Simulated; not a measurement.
# Ti2Ga3: one candidate structure, part 3 of 3

Aim: relax Ti2Ga3 from this start, structure reported for this formula (P4/m, No. 83), and see where it ends.

DFT PBE, scalar-relativistic, plane waves, PAW. The steps go on from the part before.

## Step 4: Changing settings: ecutwfc 700 eV, mixing.algorithm anderson, mixing.beta 0.1, mixing.ndim 4

input.yaml

```yaml
crystal:
  lattice:
    - [6.3004127382, 0.0, 0.0]
    - [0.0, 6.3004127382, 0.0]
    - [0.0, 0.0, 3.9981268736]
  atoms:
    - { symbol: Ti, position: [0.3034301368, 0.1270169269, 0.5] }
    - { symbol: Ti, position: [0.8729830731, 0.3034301368, 0.5] }
    - { symbol: Ti, position: [0.6965698632, 0.8729830731, 0.5] }
    - { symbol: Ti, position: [0.1270169269, 0.6965698632, 0.5] }
    - { symbol: Ga, position: [0.0, 0.0, 0.0] }
    - { symbol: Ga, position: [0.5, 0.5, 0.5] }
    - { symbol: Ga, position: [0.182540323, 0.395574419, 0.0] }
    - { symbol: Ga, position: [0.604425581, 0.182540323, 0.0] }
    - { symbol: Ga, position: [0.817459677, 0.604425581, 0.0] }
    - { symbol: Ga, position: [0.395574419, 0.817459677, 0.0] }
basis:
  ecutwfc: "700 eV"
kpoints:
  mp_grid: { grid: [6, 6, 10] }
hamiltonian:
  xc: pbe
scf:
  occupations: { method: gaussian, width: 0.1 }
  mixing: { algorithm: anderson, beta: 0.1, ndim: 4 }
output:
  forces: true
  eigenvalues: true
  stress: true
```

Run with:

```sh
$ dft run input.yaml --threads 1 --pin off --max-ram 2560MiB --backend cpu --events-out ev --progress --plain --runs-dir out
```

The log of the run (excerpt; [...] marks lines left out):

```text
Warning: RAYON_NUM_THREADS=1 ignored (pool sized by the plan → 1); use --threads N
[...]
Pseudopotentials: kind: paw
Pseudopotential: Ti, paw, valence charge 12, recommended cutoff 420 eV (normal), Ti.paw
Pseudopotential: Ga, paw, valence charge 13, recommended cutoff 420 eV (normal), Ga.paw
Functional definition: PBE
[...]
Crystal: 10 atoms, lattice volume = 158.706 Å³
[...]
  atom   5  Ga    -0.00000000     0.00000000     0.00000000
  atom   6  Ga     0.00000000    -0.00000000     0.00000000
  atom   7  Ga    -0.00138963     0.00355629     0.00000000
  atom   8  Ga    -0.00355629    -0.00138963     0.00000000
[...]
--- Stress (GPa, compression-positive) ---
       -0.002735       0.000001       0.000000
       -0.000001      -0.002735       0.000000
        0.000000       0.000000       0.005551
  P = ⅓ Tr σ = 0.0000 GPa (0.000 kbar)
--- Band table (eV; the first three rows and the last of 66) ---
[...]
```

Run time: 2.8 min. Hardware: 1 thread of Arm Neoverse V2, shared host; peak memory 1.3 GiB.

```
    run     ending  energy change  pressure (GPa)  gap (eV)  force (eV/Å)  cycles     time
 step 3  converged              0             0.0      0.00          0.00       -  5.5 min
variant  converged  -1.5 meV/atom             0.0      0.00          0.00      14  2.8 min
```

Changing the cutoff and mixing moves the energy by -1.5 meV/atom. More plane waves (700 against 420 eV) lower the energy, so the reference carries about that much basis error.

## Step 5: Results

This closing draws on all 3 parts. Changes of volume or cell count from the first structure of part 1.

Formation energies count from the elements, computed with the same settings in runs not shown here.

| quantity | value |
| --- | --- |
| cell | a = 6.300 Å, b = 6.300 Å, c = 3.998 Å, α = 90.00°, β = 90.00°, γ = 90.00° |
| space group | P4/m (No. 83) |
| volume | 15.87 Å³/atom |
| gap on the mesh | none (metal) |
| formation energy from the elements | -0.458 eV/atom |

The space group stayed P4/m, and from the first guess the volume went from 15.83 to 15.87 Å³/atom. With -0.46 eV/atom it lies under the elements, which doesn't yet make it stable against other compounds of them.
